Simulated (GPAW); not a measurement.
# HfTeS (P3m1) in GPAW: settings compared

One crystal, HfTeS, is run at these levels: PBEsol+D3(BJ)+ATM, PBEsol+D4; tasks: relaxation of cell and atoms.

Everything below comes from runs of GPAW 26.7.0. Logs are shortened: lines on timing, memory, paths and dates and some standing lists are left out, and cuts for length are marked. The log counts tension as positive stress, the text compression.

## 1. The crystal as given

It takes space group P3m1 (No. 156, trigonal). The conventional cell has a = 3.815 Å, b = 3.815 Å, c = 6.606 Å, α = 90.00°, β = 90.00°, γ = 120.00°. Hf (site symmetry 3m) has 3 S at 2.54 Å and 3 Te at 2.89 Å as nearest neighbours. Te (site symmetry 3m) is surrounded by 3 Hf at 2.89 Å. Around S (site symmetry 3m) lie 3 Hf at 2.54 Å.

The cell comes from a database or a generator and needn't be the stable form of this composition.

## 2. Relaxation of cell and atoms, PBEsol+D3(BJ)+ATM

Contents of run.py:

```python
from ase import Atoms
from ase.calculators.mixing import SumCalculator
from ase.filters import FrechetCellFilter
from ase.io import write
from ase.optimize import BFGS
from dftd3.ase import DFTD3
from gpaw import GPAW, PW, setup_paths

setup_paths.insert(0, '.')

atoms = Atoms(['Hf', 'Te', 'S'],
              cell=[[3.8153823525, 0.0, 0.0],
                    [-1.9076911762, 3.3042180424, 0.0],
                    [0.0, 0.0, 6.6061161862]],
              scaled_positions=[[0.3333333333, 0.6666666667, 0.02986153],
                                [0.0, 0.0, 0.74742521],
                                [0.6666666667, 0.3333333333, 0.22271426]],
              pbc=True)

calc = GPAW(mode=PW(600),
            xc='PBEsol',
            kpts={'size': (7, 7, 4), 'gamma': True},
            occupations={'name': 'fermi-dirac', 'width': 0.05},
            nbands=24,
            convergence={'density': 1e-05, 'forces': 0.0001},
            maxiter=150,
            txt='gpaw.txt')
atoms.calc = SumCalculator([calc, DFTD3(damping='d3bj', params_tweaks=dict(method='pbesol', atm=True))])
opt = BFGS(FrechetCellFilter(atoms), trajectory='relax.traj', logfile='-')
done = opt.run(fmax=0.02, steps=60)
calc.write('gs.gpw')
write('result.traj', atoms)
print('Converged:', done)
print('Cell:', atoms.cell.cellpar().round(4))
print('Volume:', round(atoms.get_volume(), 4))
print(atoms.get_scaled_positions().round(5))
```

Potentials or basis: PAW data sets generated in the run's folder for this functional, pw.

Command:

```
$ gpaw-setup -f PBEsol Hf S Te
$ OMP_NUM_THREADS=1 python run.py
```

gpaw.txt:

```text
__  _  _
 | _ |_)|_||  |
 |__||  | ||/\| - 26.7.0

Input parameters:
  mode=PW(ecut=600.0),
  convergence={'density': 1e-05, 'forces': 0.0001},
  kpts=MonkhorstPack(size=(7, 7, 4), gamma=True),
  maxiter=150,
  nbands=24,
  occupations=Occupations(name='fermi-dirac', width=0.05),
  xc=XC(name='PBEsol')

Diagonalizing LCAO Hamiltonian
Converting LCAO to pw mode

       Te

             S
         Hf

Atoms  # Å, Bohr magnetons
|   | symbol |         x |        y |        z |    initial magnetic moments |
|---|--------|-----------|----------|----------|-----------------------------|
| 0 |     Hf | -0.000000 | 2.202812 | 0.197269 | ( 0.0000,  0.0000,  0.0000) |
| 1 |     Te |  0.000000 | 0.000000 | 4.937578 | ( 0.0000,  0.0000,  0.0000) |
| 2 |      S |  1.907691 | 1.101406 | 1.471276 | ( 0.0000,  0.0000,  0.0000) |

Unit cell  # Å
| periodic |         x |        y |        z |  lengths |     angles |
|----------|-----------|----------|----------|----------|------------|
|      yes |  3.815382 | 0.000000 | 0.000000 | 3.815382 |  90.000000 |
|      yes | -1.907691 | 3.304218 | 0.000000 | 3.815382 |  90.000000 |
|      yes |  0.000000 | 0.000000 | 6.606116 | 6.606116 | 120.000000 |

Number of symmetries: 6
Symmetry operations  # r_c * U_cc + t_c -> r_c
|   | kind |            matrix            |
|---|------|------------------------------|
| 0 |  σ   |  1, 1, 0,  0,-1, 0,  0, 0, 1 |
| 1 |  E   |  1, 0, 0,  0, 1, 0,  0, 0, 1 |
| 2 |  C3  |  0, 1, 0, -1,-1, 0,  0, 0, 1 |
| 3 |  σ   |  0,-1, 0, -1, 0, 0,  0, 0, 1 |
| 4 |  σ   | -1, 0, 0,  1, 1, 0,  0, 0, 1 |
| 5 |  C3  | -1,-1, 0,  1, 0, 0,  0, 0, 1 |
[... 235 lines left out ...]
       Te

            S
        Hf

Atoms  # Å, Bohr magnetons
|   | symbol |         x |         y |        z |    initial magnetic moments |
|---|--------|-----------|-----------|----------|-----------------------------|
| 0 |     Hf | -0.000000 |  2.194653 | 0.198274 | ( 0.0000,  0.0000,  0.0000) |
| 1 |     Te | -0.000000 | -0.000000 | 4.927161 | ( 0.0000,  0.0000,  0.0000) |
| 2 |      S |  1.900626 |  1.097327 | 1.468115 | ( 0.0000,  0.0000,  0.0000) |

Unit cell  # Å
| periodic |         x |         y |         z |  lengths |     angles |
|----------|-----------|-----------|-----------|----------|------------|
|      yes |  3.801251 |  0.000000 |  0.000000 | 3.801251 |  90.000000 |
|      yes | -1.900626 |  3.291980 | -0.000000 | 3.801251 |  90.000000 |
|      yes |  0.000000 | -0.000000 |  6.593544 | 6.593544 | 120.000000 |
[... 245 lines left out ...]
       Te

            S
        Hf

Atoms  # Å, Bohr magnetons
|   | symbol |         x |         y |        z |    initial magnetic moments |
|---|--------|-----------|-----------|----------|-----------------------------|
| 0 |     Hf | -0.000000 |  2.145387 | 0.204288 | ( 0.0000,  0.0000,  0.0000) |
| 1 |     Te | -0.000000 | -0.000000 | 4.860942 | ( 0.0000,  0.0000,  0.0000) |
| 2 |      S |  1.857960 |  1.072694 | 1.459937 | ( 0.0000,  0.0000,  0.0000) |

Unit cell  # Å
| periodic |         x |         y |         z |  lengths |     angles |
|----------|-----------|-----------|-----------|----------|------------|
|      yes |  3.715920 |  0.000000 |  0.000000 | 3.715920 |  90.000000 |
|      yes | -1.857960 |  3.218081 | -0.000000 | 3.715920 |  90.000000 |
|      yes |  0.000000 | -0.000000 |  6.525161 | 6.525161 | 120.000000 |
[... 246 lines left out ...]
       Te

            S
        Hf

Atoms  # Å, Bohr magnetons
|   | symbol |         x |         y |        z |    initial magnetic moments |
|---|--------|-----------|-----------|----------|-----------------------------|
| 0 |     Hf | -0.000000 |  2.141295 | 0.203469 | ( 0.0000,  0.0000,  0.0000) |
| 1 |     Te | -0.000000 | -0.000000 | 4.851743 | ( 0.0000,  0.0000,  0.0000) |
| 2 |      S |  1.854416 |  1.070647 | 1.468825 | ( 0.0000,  0.0000,  0.0000) |

Unit cell  # Å
| periodic |         x |         y |         z |  lengths |     angles |
|----------|-----------|-----------|-----------|----------|------------|
|      yes |  3.708831 |  0.000000 |  0.000000 | 3.708831 |  90.000000 |
|      yes | -1.854416 |  3.211942 | -0.000000 | 3.708831 |  90.000000 |
|      yes |  0.000000 | -0.000000 |  6.524030 | 6.524030 | 120.000000 |
[... 1752 lines left out ...]
SCF iterations
|iter     | |      energy | eigst |  dens |force |
|---------|-|-------------|-------|-------|------|
|iter:   1| |  -19.734990 | -1.16 |       |      |
|iter:   2| |  -19.667519 | -3.65 | -1.48 |      |
|iter:   3| |  -19.567542 | -2.59 | -1.60 |      |
|iter:   4| |  -19.563554 | -3.66 | -2.23 |      |
|iter:   5| |  -19.562845c| -4.42 | -2.62 |      |
|iter:   6| |  -19.562807c| -5.63 | -3.11 |      |
|iter:   7| |  -19.562818c| -6.46 | -3.60 |      |
|iter:   8| |  -19.562811c| -7.17 | -3.99 |      |
|iter:   9| |  -19.562812c| -7.53c| -4.49 |      |
|iter:  10| |  -19.562812c| -8.06c| -5.06c|      |
|iter:  11| |  -19.562812c| -8.64c| -5.61c|-3.94 |
|iter:  12| |  -19.562812c| -9.06c| -6.33c|-4.13c|

Converged in 12 steps
Energy contributions relative to reference atoms: (reference = -605314.483225)

Energy contributions:
  Kinetic:          28.415796
  Coulomb:         -28.439190
  Zero:             -0.232505
  External:          0.000000
  Xc:              -19.303556
  Entropy:          -0.006714
  Spinorbit:         0.000000
  ----------------------------
  Free energy:     -19.566169
  Extrapolated:    -19.562812
[... 562 lines left out ...]
Forces  # eV/Ang
|        x |        y |        z |
|----------|----------|----------|
|  0.00000 | -0.00000 |  0.00153 |  # Hf   0
|  0.00000 | -0.00000 |  0.00238 |  # Te   1
| -0.00000 |  0.00000 | -0.00381 |  # S    2

# Writing to gs.gpw (mode='')
```

Wall time 7.4 min (1 thread of Arm Neoverse V1, shared host); peak memory 0.36 GiB.

Results:

| Quantity | Value |
| --- | --- |
| Free energy | -20.7218 eV |
| Relaxed volume | 23.58 Å³/atom |
| Relaxed cell | a = 3.666 Å, b = 3.666 Å, c = 6.077 Å, α = 90.00°, β = 90.00°, γ = 120.00° |
| Space group after relaxing (to 0.05 Å) | P3m1 (No. 156) |
| Energy gained by relaxing | 58.8 meV/atom |
| Ionic steps | 12 |
| Pressure after relaxing | 0.0 GPa |
| Largest force after relaxing | 0.009 eV/Å |
| Band gap on the k mesh | none (metal or under the smearing width) |
| Dispersion energy per atom | -0.385 eV |

Forces on the atoms (eV/Å):
```
Hf   0.000  0.000  0.003
Te   0.000  0.000 -0.009
S    0.000  0.000  0.006
```

Step by step:
| step | energy change (eV) | largest force (eV/Å) | pressure (GPa) | volume (Å³) |
| --- | --- | --- | --- | --- |
| 1 | 0.0000 | 0.0968 | -3.77 | 83.28 |
| 2 | -0.0182 | 0.1600 | -3.17 | 82.51 |
| 3 | -0.0718 | 0.6762 | 0.61 | 78.03 |
| 4 | -0.0816 | 0.6231 | 0.51 | 77.72 |
| 5 | -0.1255 | 0.0645 | -0.46 | 74.73 |
| 6 | -0.1277 | 0.0419 | -0.41 | 74.37 |
| 7 | -0.1467 | 0.2707 | 0.24 | 70.87 |
| 8 | -0.1568 | 0.3015 | 0.34 | 70.17 |
| 9 | -0.1743 | 0.2310 | 0.07 | 70.34 |
| 10 | -0.1759 | 0.1435 | 0.00 | 70.83 |
| 11 | -0.1763 | 0.0606 | 0.07 | 70.79 |
| 12 | -0.1764 | 0.0091 | 0.02 | 70.74 |

Final structure:
```yaml
crystal:
  lattice:
    - [3.66647, 0.00000, 0.00000]
    - [-1.83324, 3.17526, 0.00000]
    - [0.00000, 0.00000, 6.07659]
  atoms:
    - { symbol: Hf, position: [0.33333, 0.66667, 0.03080] }
    - { symbol: Te, position: [0.00000, 0.00000, 0.71651] }
    - { symbol: S, position: [0.66667, 0.33333, 0.25269] }
```

Caveat: the real-space grid changes only in steps as the cell moves; the volume moved by over 15 % at a fixed basis, so the end points are rough.

## 3. Relaxation of cell and atoms, PBEsol+D4

run.py, as its differences from that of step 2:

```diff
@@ -5,3 +5,3 @@
 from ase.optimize import BFGS
-from dftd3.ase import DFTD3
+from dftd4.ase import DFTD4
 from gpaw import GPAW, PW, setup_paths
@@ -27,3 +27,3 @@
             txt='gpaw.txt')
-atoms.calc = SumCalculator([calc, DFTD3(damping='d3bj', params_tweaks=dict(method='pbesol', atm=True))])
+atoms.calc = SumCalculator([calc, DFTD4(method='pbesol')])
 opt = BFGS(FrechetCellFilter(atoms), trajectory='relax.traj', logfile='-')
```

Potentials or basis: PAW data sets generated in the run's folder for this functional, pw.

Command:

```
$ gpaw-setup -f PBEsol Hf S Te
$ OMP_NUM_THREADS=1 python run.py
```

gpaw.txt:

```text
__  _  _
 | _ |_)|_||  |
 |__||  | ||/\| - 26.7.0

Input parameters:
  mode=PW(ecut=600.0),
  convergence={'density': 1e-05, 'forces': 0.0001},
  kpts=MonkhorstPack(size=(7, 7, 4), gamma=True),
  maxiter=150,
  nbands=24,
  occupations=Occupations(name='fermi-dirac', width=0.05),
  xc=XC(name='PBEsol')

Diagonalizing LCAO Hamiltonian
Converting LCAO to pw mode

       Te

             S
         Hf

Atoms  # Å, Bohr magnetons
|   | symbol |         x |        y |        z |    initial magnetic moments |
|---|--------|-----------|----------|----------|-----------------------------|
| 0 |     Hf | -0.000000 | 2.202812 | 0.197269 | ( 0.0000,  0.0000,  0.0000) |
| 1 |     Te |  0.000000 | 0.000000 | 4.937578 | ( 0.0000,  0.0000,  0.0000) |
| 2 |      S |  1.907691 | 1.101406 | 1.471276 | ( 0.0000,  0.0000,  0.0000) |

Unit cell  # Å
| periodic |         x |        y |        z |  lengths |     angles |
|----------|-----------|----------|----------|----------|------------|
[... 506 lines left out ...]
|  0.00000 | -0.00000 |  0.07051 |  # Hf   0
| -0.00000 |  0.00000 | -0.11827 |  # Te   1
|  0.00000 | -0.00000 |  0.04775 |  # S    2

Diagonalizing LCAO Hamiltonian
Converting LCAO to pw mode

       Te

            S
        Hf
[... 2515 lines left out ...]
SCF iterations
|iter     | |      energy | eigst |  dens |force |
|---------|-|-------------|-------|-------|------|
|iter:   1| |  -19.592431 | -2.49 |       |      |
|iter:   2| |  -19.591495 | -5.05 | -2.39 |      |
|iter:   3| |  -19.589773c| -4.19 | -2.49 |      |
|iter:   4| |  -19.589683c| -5.04 | -3.06 |      |
|iter:   5| |  -19.589678c| -6.09 | -3.49 |      |
|iter:   6| |  -19.589679c| -7.43c| -3.88 |      |
|iter:   7| |  -19.589678c| -8.14c| -4.76 |      |
|iter:   8| |  -19.589678c| -8.51c| -5.23c|      |
|iter:   9| |  -19.589678c| -9.06c| -5.46c|-3.42 |
|iter:  10| |  -19.589678c| -9.63c| -6.11c|-3.90 |
|iter:  11| |  -19.589678c|-10.11c| -6.73c|-4.93c|

Converged in 11 steps
Energy contributions relative to reference atoms: (reference = -605314.483225)

Energy contributions:
  Kinetic:          25.872358
  Coulomb:         -26.449372
  Zero:             -0.226586
  External:          0.000000
  Xc:              -18.782963
  Entropy:          -0.006232
  Spinorbit:         0.000000
  ----------------------------
  Free energy:     -19.592794
  Extrapolated:    -19.589678
[... 38 lines left out ...]
Forces  # eV/Ang
|        x |        y |        z |
|----------|----------|----------|
|  0.00001 | -0.00001 |  0.01062 |  # Hf   0
| -0.00001 |  0.00000 |  0.00607 |  # Te   1
| -0.00001 |  0.00000 | -0.01668 |  # S    2

# Writing to gs.gpw (mode='')
```

It took 14 min on 1 thread of Arm Neoverse V1, shared host; peak memory 0.5 GiB.

What came out:

```
Free energy                            : -20.1986 eV
Relaxed volume                         : 24.33 Å³/atom
Relaxed cell                           : a = 3.691 Å, b = 3.691 Å, c = 6.188 Å, α = 90.00°, β = 90.00°, γ = 120.00°
Space group after relaxing (to 0.05 Å) : P3m1 (No. 156)
Energy gained by relaxing              : 34.5 meV/atom
Ionic steps                            : 12
Pressure after relaxing                : 0.0 GPa
Largest force after relaxing           : 0.018 eV/Å
Band gap on the k mesh                 : none (metal or under the smearing width)
Dispersion energy per atom             : -0.202 eV
```

Forces on the atoms (eV/Å):
```
Hf   0.000  0.000  0.014
Te   0.000  0.000  0.005
S    0.000  0.000 -0.018
```

Stress tensor (GPa, compression positive):
```
 0.03  0.00  0.00
 0.00  0.03  0.00
 0.00  0.00 -0.07
```

The path:
```csv
step,energy change (eV),largest force (eV/Å),pressure (GPa),volume (Å³)
1,0.0000,0.0952,-2.92,83.28
2,-0.0115,0.1241,-2.45,82.68
3,-0.0461,0.5199,0.49,79.16
4,-0.0520,0.4778,0.43,78.91
5,-0.0750,0.0387,-0.34,77.07
6,-0.0760,0.0446,-0.31,77.09
7,-0.0833,0.2250,-0.06,76.59
8,-0.0893,0.3359,0.17,75.56
9,-0.0967,0.4175,0.43,73.63
10,-0.1006,0.3140,0.30,73.05
11,-0.1034,0.0638,-0.02,72.96
12,-0.1036,0.0181,-0.01,73.00
```

Final structure:
```
CELL_PARAMETERS angstrom
3.69053 0.00000 0.00000
-1.84527 3.19610 0.00000
0.00000 0.00000 6.18850
ATOMIC_POSITIONS crystal
Hf 0.33333 0.66667 0.03069
Te 0.00000 0.00000 0.72223
S 0.66667 0.33333 0.24708
```

Caveat: the real-space grid changes only in steps as the cell moves. The run has no spin-orbit coupling, so splittings on Hf, Te are missing.
